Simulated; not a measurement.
# BH₁₀NSi₃: one molecule under many settings

How do the results and run time of BH₁₀NSi₃ respond when the settings are drawn wide?

Computed with an electronic-structure code, Gaussian basis. Level: the settings change from run to run.

## Step 1: The molecule

An earlier PBE0-D4 in a triple-zeta def2 set relaxation fixed the geometry.

SMILES `BN([SiH3])[SiH2][SiH3]`, 15 atoms, charge 0, spin multiplicity 1.

Atoms are counted from 1 here; the program's logs count them from 0.

Bond lengths: B1–N2 1.406 Å, B1–H6 1.200 Å, B1–H7 1.201 Å, N2–Si3 1.756 Å, N2–Si4 1.761 Å, Si3–H8 1.487 Å, Si3–H9 1.486 Å, Si3–H10 1.481 Å, Si4–Si5 2.339 Å, Si4–H11 1.490 Å, Si4–H12 1.491 Å, Si5–H13 1.490 Å, Si5–H14 1.486 Å, Si5–H15 1.486 Å. Angles: N2–B1–H6 120.0°, N2–B1–H7 120.1°, H6–B1–H7 120.0°, B1–N2–Si3 119.9°, B1–N2–Si4 121.6°, Si3–N2–Si4 118.5°, N2–Si3–H8 108.0°, N2–Si3–H9 110.5°, N2–Si3–H10 109.6°, H8–Si3–H9 108.4°, H8–Si3–H10 110.3°, H9–Si3–H10 109.9°, N2–Si4–Si5 112.1°, N2–Si4–H11 109.4°, N2–Si4–H12 107.7°, Si5–Si4–H11 110.7°, Si5–Si4–H12 110.1°, H11–Si4–H12 106.6° and more.

## Step 2: RPA/def2-SVPD

Set apart from the defaults: relativity set to none, the search for lower states set to off.

in.yaml

```yaml
crystal:
  periodic: [false, false, false]
  atoms:
    - {symbol: B, position_ang: [0.245933, 1.109227, 1.227197]}
    - {symbol: N, position_ang: [-0.345644, -0.065459, 0.728969]}
    - {symbol: Si, position_ang: [-1.159947, -1.168400, 1.826894]}
    - {symbol: Si, position_ang: [-0.257088, -0.491097, -0.977897]}
    - {symbol: Si, position_ang: [1.290422, 0.826154, -2.135271]}
    - {symbol: H, position_ang: [0.162554, 1.374166, 2.394292]}
    - {symbol: H, position_ang: [0.834728, 1.847859, 0.484960]}
    - {symbol: H, position_ang: [-2.259440, -1.833867, 1.079719]}
    - {symbol: H, position_ang: [-0.219039, -2.213227, 2.306460]}
    - {symbol: H, position_ang: [-1.703968, -0.412067, 2.978519]}
    - {symbol: H, position_ang: [-1.610961, -0.371130, -1.587723]}
    - {symbol: H, position_ang: [0.125306, -1.929690, -1.068366]}
    - {symbol: H, position_ang: [1.405337, 0.267335, -3.511322]}
    - {symbol: H, position_ang: [0.845510, 2.240058, -2.234442]}
    - {symbol: H, position_ang: [2.624599, 0.769536, -1.482588]}
basis:
  gaussian: {orbitals: def2-SVPD}
hamiltonian: {xc: {name: PBE0}, pseudopotentials: {relativity: none}}
correlation: {method: rpa}
scf: {lower_state_search: off}
```

Started as:

```sh
> dft run in.yaml --threads 4 --pin off --events-out ev --progress --plain --max-ram 11315MiB
```

Standard output:

```text
Functional definition: PBE0
  name "PBE0"
  cite "Adamo & Barone, J. Chem. Phys. 110, 6158 (1999) doi:10.1063/1.478522"
  cite "Perdew, Burke & Ernzerhof, Phys. Rev. Lett. 77, 3865 (1996) doi:10.1103/PhysRevLett.77.3865"
  parent pbe
  parameter a = 0.25
  parameter kappa = 0.804
  parameter beta = 0.06672455060314922
  exchange = (1 - a)*pbe_x(kappa = kappa, mu = beta*pi^2/3) + a*exact_x
  correlation = pbe_c(beta = beta)
these checks for a lower state are left out or cut short: stability, starts, cluster_reference, orbital_swaps, neighbouring_geometries, increment
1873 factors; integrals over basis functions are off by at most 1.0e-3 eV
mean field evaluation 1: about -25937.1835 eV, gradient 4.6e1 eV
mean field evaluation 2: about -25937.2052 eV, gradient 4.6e1 eV
mean field evaluation 4: about -25941.4264 eV, gradient 7.4e0 eV
mean field evaluation 8: about -25941.5718 eV, gradient 3.9e-1 eV
mean field evaluation 16: about -25941.5723 eV, gradient 3.2e-5 eV
mean field -25941.57226564 eV, -953.3351969329 hartree, gradient 4.3e-6 eV, S^2 0.000000; 0 other end points of the search recorded, 0 dependent functions left out
17 core orbitals not correlated: weight in the atoms' cores, before any rotation towards them, 1.000 or more for the frozen orbitals, at most 0.000 for the correlated occupied ones
reference -25890.44206573 eV, -951.4561967436 hartree; 15, 15 occupied and 160, 160 virtual orbitals, 1873 factors
Total energy: -25917.30100920 eV, -952.4432447105 hartree
Checks for a lower state left out: stability, starts, cluster_reference, orbital_swaps, neighbouring_geometries, increment
```

Wall time 4.4 s (4 threads of Arm Neoverse V1, shared host); peak memory 0.57 GiB.

## Step 3: SPW92/STO-3G

This run has charge +1, multiplicity 2, atoms shaken by 0.08 Å, a grid of angular degree 11.

in.yaml

```yaml
crystal:
  periodic: [false, false, false]
  atoms:
    - {symbol: B, position_ang: [0.254607, 1.071338, 1.329684]}
    - {symbol: N, position_ang: [-0.218018, 0.139168, 0.792959]}
    - {symbol: Si, position_ang: [-1.166382, -1.121920, 1.769387]}
    - {symbol: Si, position_ang: [-0.187130, -0.426335, -0.981570]}
    - {symbol: Si, position_ang: [1.377975, 0.924786, -2.284007]}
    - {symbol: H, position_ang: [0.183343, 1.471990, 2.271211]}
    - {symbol: H, position_ang: [0.917646, 1.930455, 0.473937]}
    - {symbol: H, position_ang: [-2.361170, -1.791283, 1.139831]}
    - {symbol: H, position_ang: [-0.209609, -2.273383, 2.274545]}
    - {symbol: H, position_ang: [-1.734469, -0.382030, 3.018362]}
    - {symbol: H, position_ang: [-1.651160, -0.378979, -1.659271]}
    - {symbol: H, position_ang: [0.193843, -1.970832, -1.149783]}
    - {symbol: H, position_ang: [1.424457, 0.216354, -3.619231]}
    - {symbol: H, position_ang: [0.796189, 2.252951, -2.213063]}
    - {symbol: H, position_ang: [2.655805, 0.757767, -1.483773]}
basis:
  gaussian: {orbitals: STO-3G, final_grid: {core_spheres: 5, valence_spheres: 4, degree: 11}}
total_charge: 1
magnetization: {spin_polarized: true, initial_magnetization: 1}
hamiltonian: {xc: {name: SPW92}}
```

Same command.

Standard output:

```text
Functional definition: SPW92
  name "SPW92"
  cite "Dirac, Proc. Camb. Phil. Soc. 26, 376 (1930) doi:10.1017/S0305004100016108"
  cite "Slater, Phys. Rev. 81, 385 (1951) doi:10.1103/PhysRev.81.385"
  cite "Perdew & Wang, Phys. Rev. B 45, 13244 (1992) doi:10.1103/PhysRevB.45.13244"
  exchange = slater_x
  correlation = pw_c
563 factors; integrals over basis functions are off by at most 5.1e-5 eV
mean field evaluation 1: about -25524.6968 eV, gradient 2.9e1 eV
mean field evaluation 2: about -25496.9911 eV, gradient 7.1e1 eV
mean field evaluation 4: about -25530.5135 eV, gradient 8.7e0 eV
mean field evaluation 8: about -25531.6244 eV, gradient 3.9e-1 eV
mean field evaluation 16: about -25531.5326 eV, gradient 1.3e-4 eV
mean field evaluation 32: about -25530.2807 eV, gradient 5.2e0 eV
mean field -25531.53255343 eV, -938.2665154443 hartree, gradient 4.2e-5 eV, S^2 0.751319; 4 other end points of the search recorded, 0 dependent functions left out
reference -25531.53263183 eV, -938.2665183253 hartree; 32, 31 occupied and 15, 16 virtual orbitals, 563 factors
Total energy: -25531.53263183 eV, -938.2665183253 hartree
```

It took 0.85 s on 4 threads of Arm Neoverse V1, shared host.

⟨S²⟩ 0.751.

## Step 4: revPBE/aug-pcseg-2

This run has relativity set to none.

in.yaml

```yaml
crystal:
  periodic: [false, false, false]
  atoms:
    - {symbol: B, position_ang: [0.245933, 1.109227, 1.227197]}
    - {symbol: N, position_ang: [-0.345644, -0.065459, 0.728969]}
    - {symbol: Si, position_ang: [-1.159947, -1.168400, 1.826894]}
    - {symbol: Si, position_ang: [-0.257088, -0.491097, -0.977897]}
    - {symbol: Si, position_ang: [1.290422, 0.826154, -2.135271]}
    - {symbol: H, position_ang: [0.162554, 1.374166, 2.394292]}
    - {symbol: H, position_ang: [0.834728, 1.847859, 0.484960]}
    - {symbol: H, position_ang: [-2.259440, -1.833867, 1.079719]}
    - {symbol: H, position_ang: [-0.219039, -2.213227, 2.306460]}
    - {symbol: H, position_ang: [-1.703968, -0.412067, 2.978519]}
    - {symbol: H, position_ang: [-1.610961, -0.371130, -1.587723]}
    - {symbol: H, position_ang: [0.125306, -1.929690, -1.068366]}
    - {symbol: H, position_ang: [1.405337, 0.267335, -3.511322]}
    - {symbol: H, position_ang: [0.845510, 2.240058, -2.234442]}
    - {symbol: H, position_ang: [2.624599, 0.769536, -1.482588]}
basis:
  gaussian: {orbitals: aug-pcseg-2}
hamiltonian: {xc: {name: revPBE}, pseudopotentials: {relativity: none}}
```

Same command.

Standard output:

```text
Functional definition: revPBE
  name "revPBE"
  cite "Zhang & Yang, Phys. Rev. Lett. 80, 890 (1998) doi:10.1103/PhysRevLett.80.890"
  cite "Perdew, Burke & Ernzerhof, Phys. Rev. Lett. 77, 3865 (1996) doi:10.1103/PhysRevLett.77.3865"
  parameter kappa = 1.245
  parameter beta = 0.06672455060314922
  exchange = pbe_x(kappa = kappa, mu = beta*pi^2/3)
  correlation = pbe_c(beta = beta)
1996 factors; their error is unknown
mean field evaluation 1: about -25948.4119 eV, gradient 7.3e1 eV
mean field evaluation 2: about -25898.1461 eV, gradient 1.4e2 eV
mean field evaluation 4: about -25959.5602 eV, gradient 1.0e1 eV
mean field evaluation 8: about -25959.8661 eV, gradient 2.4e-1 eV
mean field evaluation 16: about -25959.8197 eV, gradient 3.1e-4 eV
mean field -25959.81973146 eV, -954.0057789334 hartree, gradient 3.9e-5 eV, S^2 0.000000; 0 other end points of the search recorded, 0 dependent functions left out
reference -25959.81984124 eV, -954.0057829676 hartree; 32, 32 occupied and 440, 440 virtual orbitals, 1996 factors
Total energy: -25959.81984124 eV, -954.0057829676 hartree
```

It took 9.5 s on 4 threads of Arm Neoverse V1, shared host; peak memory 1.2 GiB.

## Step 5: B97/cc-pVTZ-DK

Options: density fitting with cc-pVTZ-jkfit, high accuracy, the search for lower states set to light.

in.yaml: that of step 4 with these lines changed.

```diff
@@ -19,3 +19,6 @@
 basis:
-  gaussian: {orbitals: aug-pcseg-2}
-hamiltonian: {xc: {name: revPBE}, pseudopotentials: {relativity: none}}
+  gaussian: {orbitals: cc-pVTZ-DK, fitting: {mean_field: cc-pVTZ-jkfit}}
+hamiltonian: {xc: {name: B97}}
+accuracy: high
+scf: {lower_state_search: light}
+output: {forces: true}
```

The command is unchanged.

Standard output (excerpt; [...] marks lines left out):

```text
Functional definition: B97
  name "B97"
  cite "Becke, J. Chem. Phys. 107, 8554 (1997) doi:10.1063/1.475007"
[...]
      + integral(e_c_pw_opposite_spin*poly(b97_u_opposite, cos0, cos1, cos2))
821 factors; integrals over basis functions are off by at most 7.4e-1 eV
[...]
mean field -26011.98537264 eV, -955.9228308876 hartree, gradient 2.6e-8 eV, S^2 0.000000; 0 other end points of the search recorded, 0 dependent functions left out
[...]
reference -26011.98537588 eV, -955.9228310067 hartree; 32, 32 occupied and 270, 270 virtual orbitals, 821 factors
Total energy: -26011.98537588 eV, -955.9228310067 hartree
Relativity: scalar
Atom 0 at     0.245933     1.109227     1.227197 Å, force     0.116330     0.246751     0.110995 eV/Å
Atom 1 at    -0.345644    -0.065459     0.728969 Å, force     0.030130     0.086326     0.048718 eV/Å
[...]
Atom 5 at     0.162554     1.374166     2.394292 Å, force     0.014392     0.004805    -0.048119 eV/Å
Atom 6 at     0.834728     1.847859     0.484960 Å, force    -0.031100    -0.020785     0.074613 eV/Å
Atom 7 at    -2.259440    -1.833867     1.079719 Å, force    -0.021204    -0.016235     0.006848 eV/Å
Atom 8 at    -0.219039    -2.213227     2.306460 Å, force     0.009285    -0.022504     0.014569 eV/Å
Atom 9 at    -1.703968    -0.412067     2.978519 Å, force    -0.014179    -0.005494     0.019307 eV/Å
Atom 10 at    -1.610961    -0.371130    -1.587723 Å, force    -0.030392    -0.005784    -0.015818 eV/Å
Atom 11 at     0.125306    -1.929690    -1.068366 Å, force     0.001118    -0.029955    -0.010165 eV/Å
Atom 12 at     1.405337     0.267335    -3.511322 Å, force     0.011587     0.000386    -0.025331 eV/Å
Atom 13 at     0.845510     2.240058    -2.234442 Å, force     0.004890     0.018649    -0.013026 eV/Å
Atom 14 at     2.624599     0.769536    -1.482588 Å, force     0.023099     0.004873    -0.005720 eV/Å
Dipole moment:    -0.065407    -0.111165    -0.029892 e Å
```

Wall time 31 s (4 threads of Arm Neoverse V1, shared host); peak memory 1 GiB.

Largest force 0.339 eV/Å, dipole 0.64 D.

## Step 6: MP2/6-31G

Set apart from the defaults: coordinates scaled by 1.12, correlated electrons set to outside_noble_gas.

in.yaml

```yaml
crystal:
  periodic: [false, false, false]
  atoms:
    - {symbol: B, position_ang: [0.275445, 1.242334, 1.374460]}
    - {symbol: N, position_ang: [-0.387122, -0.073314, 0.816445]}
    - {symbol: Si, position_ang: [-1.299140, -1.308608, 2.046122]}
    - {symbol: Si, position_ang: [-0.287939, -0.550029, -1.095245]}
    - {symbol: Si, position_ang: [1.445273, 0.925293, -2.391503]}
    - {symbol: H, position_ang: [0.182061, 1.539066, 2.681607]}
    - {symbol: H, position_ang: [0.934895, 2.069602, 0.543155]}
    - {symbol: H, position_ang: [-2.530573, -2.053931, 1.209285]}
    - {symbol: H, position_ang: [-0.245324, -2.478814, 2.583236]}
    - {symbol: H, position_ang: [-1.908445, -0.461515, 3.335941]}
    - {symbol: H, position_ang: [-1.804276, -0.415665, -1.778250]}
    - {symbol: H, position_ang: [0.140343, -2.161252, -1.196570]}
    - {symbol: H, position_ang: [1.573977, 0.299416, -3.932681]}
    - {symbol: H, position_ang: [0.946972, 2.508864, -2.502575]}
    - {symbol: H, position_ang: [2.939551, 0.861881, -1.660498]}
basis:
  gaussian: {orbitals: 6-31G}
hamiltonian: {xc: {name: HF}}
correlation: {method: mp2, electrons: outside_noble_gas}
output: {forces: true}
```

Same command.

Standard output (excerpt; [...] marks lines left out):

```text
Functional definition: HF
  name "HF"
  cite "Fock, Z. Phys. 61, 126 (1930) doi:10.1007/BF01340294"
  parent pbe
[...]
998 factors; integrals over basis functions are off by at most 2.8e-4 eV
[...]
mean field -25890.30334390 eV, -951.4510988104 hartree, gradient 2.8e-6 eV, S^2 0.000000; 0 other end points of the search recorded, 0 dependent functions left out
17 core orbitals not correlated: weight in the atoms' cores, before any rotation towards them, 1.000 or more for the frozen orbitals, at most 0.000 for the correlated occupied ones
reference -25890.30334390 eV, -951.4510988104 hartree; 15, 15 occupied and 45, 45 virtual orbitals, 998 factors
second order -9.93600660 eV of doubles, -0.00000000 eV of singles
[...]
Total energy: -25900.23935050 eV, -951.8162403180 hartree
Atom 0 at     0.275445     1.242334     1.374460 Å, force    -0.639579    -1.239541    -0.530814 eV/Å
[...]
Atom 5 at     0.182061     1.539066     2.681607 Å, force     0.125514    -0.613653    -2.407863 eV/Å
Atom 6 at     0.934895     2.069602     0.543155 Å, force    -1.226217    -1.568868     1.469557 eV/Å
Atom 7 at    -2.530573    -2.053931     1.209285 Å, force     1.477129     0.921085     0.976708 eV/Å
Atom 8 at    -0.245324    -2.478814     2.583236 Å, force    -1.250881     1.378077    -0.627093 eV/Å
Atom 9 at    -1.908445    -0.461515     3.335941 Å, force     0.764730    -0.996767    -1.578965 eV/Å
Atom 10 at    -1.804276    -0.415665    -1.778250 Å, force     1.738963    -0.131905     0.790541 eV/Å
Atom 11 at     0.140343    -2.161252    -1.196570 Å, force    -0.469167     1.861635     0.143008 eV/Å
Atom 12 at     1.573977     0.299416    -3.932681 Å, force    -0.163312     0.713711     1.813072 eV/Å
Atom 13 at     0.946972     2.508864    -2.502575 Å, force     0.571432    -1.908028     0.157014 eV/Å
Atom 14 at     2.939551     0.861881    -1.660498 Å, force    -1.804235     0.058253    -0.854658 eV/Å
Dipole moment:    -0.093594    -0.195323    -0.067306 e Å
```

Wall time 1.2 s (4 threads of Arm Neoverse V1, shared host).

Largest force 2.488 eV/Å, dipole 1.09 D.

## Step 7: SPW92/6-31G

Options: atoms shaken by 0.03 Å, finite nuclei.

in.yaml

```yaml
crystal:
  periodic: [false, false, false]
  atoms:
    - {symbol: B, position_ang: [0.267368, 1.086672, 1.211522]}
    - {symbol: N, position_ang: [-0.369467, -0.079332, 0.744183]}
    - {symbol: Si, position_ang: [-1.162691, -1.192103, 1.794859]}
    - {symbol: Si, position_ang: [-0.272341, -0.555149, -0.968154]}
    - {symbol: Si, position_ang: [1.272604, 0.827944, -2.173868]}
    - {symbol: H, position_ang: [0.117316, 1.400622, 2.390863]}
    - {symbol: H, position_ang: [0.832321, 1.885243, 0.469086]}
    - {symbol: H, position_ang: [-2.224127, -1.864067, 1.122507]}
    - {symbol: H, position_ang: [-0.196545, -2.244064, 2.276176]}
    - {symbol: H, position_ang: [-1.725923, -0.393500, 3.003548]}
    - {symbol: H, position_ang: [-1.602812, -0.376504, -1.554148]}
    - {symbol: H, position_ang: [0.107750, -1.948941, -1.068204]}
    - {symbol: H, position_ang: [1.372832, 0.240150, -3.488305]}
    - {symbol: H, position_ang: [0.806484, 2.281598, -2.181978]}
    - {symbol: H, position_ang: [2.616117, 0.732736, -1.491445]}
basis:
  gaussian: {orbitals: 6-31G, nuclear_model: gaussian}
hamiltonian: {xc: {name: SPW92}}
output: {forces: true}
```

The command is unchanged.

Standard output:

```text
Functional definition: SPW92
  name "SPW92"
  cite "Dirac, Proc. Camb. Phil. Soc. 26, 376 (1930) doi:10.1017/S0305004100016108"
  cite "Slater, Phys. Rev. 81, 385 (1951) doi:10.1103/PhysRev.81.385"
  cite "Perdew & Wang, Phys. Rev. B 45, 13244 (1992) doi:10.1103/PhysRevB.45.13244"
  exchange = slater_x
  correlation = pw_c
998 factors; integrals over basis functions are off by at most 2.3e-4 eV
mean field evaluation 1: about -25832.8772 eV, gradient 6.1e1 eV
mean field evaluation 2: about -25797.2528 eV, gradient 1.2e2 eV
mean field evaluation 4: about -25840.8165 eV, gradient 7.7e0 eV
mean field evaluation 8: about -25841.0141 eV, gradient 3.2e-1 eV
mean field evaluation 16: about -25841.0145 eV, gradient 4.0e-5 eV
mean field -25841.01452378 eV, -949.6397680800 hartree, gradient 4.0e-5 eV, S^2 0.000000; 0 other end points of the search recorded, 0 dependent functions left out
the calculation of the forces begins
reference -25841.01456822 eV, -949.6397697131 hartree; 32, 32 occupied and 45, 45 virtual orbitals, 998 factors
Total energy: -25841.01456822 eV, -949.6397697131 hartree
Atom 0 at     0.267368     1.086672     1.211522 Å, force    -0.458377     0.646105     0.395852 eV/Å
Atom 1 at    -0.369467    -0.079332     0.744183 Å, force     1.291706     1.383100    -0.701626 eV/Å
Atom 2 at    -1.162691    -1.192103     1.794859 Å, force    -0.005700     0.010920     2.877969 eV/Å
Atom 3 at    -0.272341    -0.555149    -0.968154 Å, force     0.880766     1.573401    -0.882662 eV/Å
Atom 4 at     1.272604     0.827944    -2.173868 Å, force    -0.525280     0.235718     1.720939 eV/Å
Atom 5 at     0.117316     1.400622     2.390863 Å, force     0.186691    -0.171520    -0.289838 eV/Å
Atom 6 at     0.832321     1.885243     0.469086 Å, force    -0.016493    -0.432820     0.089627 eV/Å
Atom 7 at    -2.224127    -1.864067     1.122507 Å, force    -1.350278    -0.785637    -0.944861 eV/Å
Atom 8 at    -0.196545    -2.244064     2.276176 Å, force     0.104976    -0.133049     0.092336 eV/Å
Atom 9 at    -1.725923    -0.393500     3.003548 Å, force     0.238736    -0.397275    -0.436549 eV/Å
Atom 10 at    -1.602812    -0.376504    -1.554148 Å, force    -0.934137    -0.033936    -0.403949 eV/Å
Atom 11 at     0.107750    -1.948941    -1.068204 Å, force     0.313842    -1.306757    -0.040603 eV/Å
Atom 12 at     1.372832     0.240150    -3.488305 Å, force     0.103641    -0.391427    -1.353146 eV/Å
Atom 13 at     0.806484     2.281598    -2.181978 Å, force     0.079961    -0.250265    -0.122165 eV/Å
Atom 14 at     2.616117     0.732736    -1.491445 Å, force     0.089946     0.053441    -0.001324 eV/Å
Dipole moment:    -0.090322    -0.253258    -0.181453 e Å
```

Run time: 1.1 s. Hardware: 4 threads of Arm Neoverse V1, shared host.

Largest force 2.878 eV/Å, dipole 1.56 D.

## Step 8: revPBE0/def2-mTZVPP

Set apart from the defaults: D3(BJ) dispersion, relativity set to none, the search for lower states set to light.

in.yaml

```yaml
crystal:
  periodic: [false, false, false]
  atoms:
    - {symbol: B, position_ang: [0.245933, 1.109227, 1.227197]}
    - {symbol: N, position_ang: [-0.345644, -0.065459, 0.728969]}
    - {symbol: Si, position_ang: [-1.159947, -1.168400, 1.826894]}
    - {symbol: Si, position_ang: [-0.257088, -0.491097, -0.977897]}
    - {symbol: Si, position_ang: [1.290422, 0.826154, -2.135271]}
    - {symbol: H, position_ang: [0.162554, 1.374166, 2.394292]}
    - {symbol: H, position_ang: [0.834728, 1.847859, 0.484960]}
    - {symbol: H, position_ang: [-2.259440, -1.833867, 1.079719]}
    - {symbol: H, position_ang: [-0.219039, -2.213227, 2.306460]}
    - {symbol: H, position_ang: [-1.703968, -0.412067, 2.978519]}
    - {symbol: H, position_ang: [-1.610961, -0.371130, -1.587723]}
    - {symbol: H, position_ang: [0.125306, -1.929690, -1.068366]}
    - {symbol: H, position_ang: [1.405337, 0.267335, -3.511322]}
    - {symbol: H, position_ang: [0.845510, 2.240058, -2.234442]}
    - {symbol: H, position_ang: [2.624599, 0.769536, -1.482588]}
basis:
  gaussian: {orbitals: def2-mTZVPP}
hamiltonian: {xc: {name: revPBE0}, dispersion: d3bj, pseudopotentials: {relativity: none}}
scf: {lower_state_search: light}
output: {forces: true}
```

Launched as before.

Standard output (excerpt; [...] marks lines left out):

```text
Functional definition: revPBE0
  name "revPBE0"
  cite "Zhang & Yang, Phys. Rev. Lett. 80, 890 (1998) doi:10.1103/PhysRevLett.80.890"
  cite "Adamo & Barone, J. Chem. Phys. 110, 6158 (1999) doi:10.1063/1.478522"
  cite "Perdew, Burke & Ernzerhof, Phys. Rev. Lett. 77, 3865 (1996) doi:10.1103/PhysRevLett.77.3865"
[...]
1628 factors; integrals over basis functions are off by at most 1.2e-3 eV
[...]
mean field -25959.22854397 eV, -953.9840531938 hartree, gradient 1.9e-5 eV, S^2 0.000000; 0 other end points of the search recorded, 0 dependent functions left out
[...]
reference -25959.22859966 eV, -953.9840552404 hartree; 32, 32 occupied and 142, 142 virtual orbitals, 1628 factors
Total energy: -25960.07070541 eV, -954.0150020559 hartree
Atom 0 at     0.245933     1.109227     1.227197 Å, force     0.063307     0.123019     0.038212 eV/Å
[...]
Atom 5 at     0.162554     1.374166     2.394292 Å, force     0.003175    -0.001831    -0.007790 eV/Å
Atom 6 at     0.834728     1.847859     0.484960 Å, force    -0.010791    -0.011937     0.015689 eV/Å
Atom 7 at    -2.259440    -1.833867     1.079719 Å, force    -0.001521     0.000038    -0.000712 eV/Å
Atom 8 at    -0.219039    -2.213227     2.306460 Å, force     0.001847     0.001199    -0.001521 eV/Å
Atom 9 at    -1.703968    -0.412067     2.978519 Å, force    -0.001113    -0.002384    -0.001484 eV/Å
Atom 10 at    -1.610961    -0.371130    -1.587723 Å, force     0.005558    -0.000101     0.007633 eV/Å
Atom 11 at     0.125306    -1.929690    -1.068366 Å, force    -0.002228     0.007380     0.002525 eV/Å
Atom 12 at     1.405337     0.267335    -3.511322 Å, force     0.002410    -0.000897    -0.005787 eV/Å
Atom 13 at     0.845510     2.240058    -2.234442 Å, force     0.000161    -0.002248     0.000746 eV/Å
Atom 14 at     2.624599     0.769536    -1.482588 Å, force    -0.002702     0.000611    -0.000507 eV/Å
Dipole moment:    -0.069522    -0.125763    -0.036336 e Å
```

Wall time 3.5 s (4 threads of Arm Neoverse V1, shared host); peak memory 0.47 GiB.

Largest force 0.181 eV/Å, dipole 0.71 D.

[end of part 1 of 2]
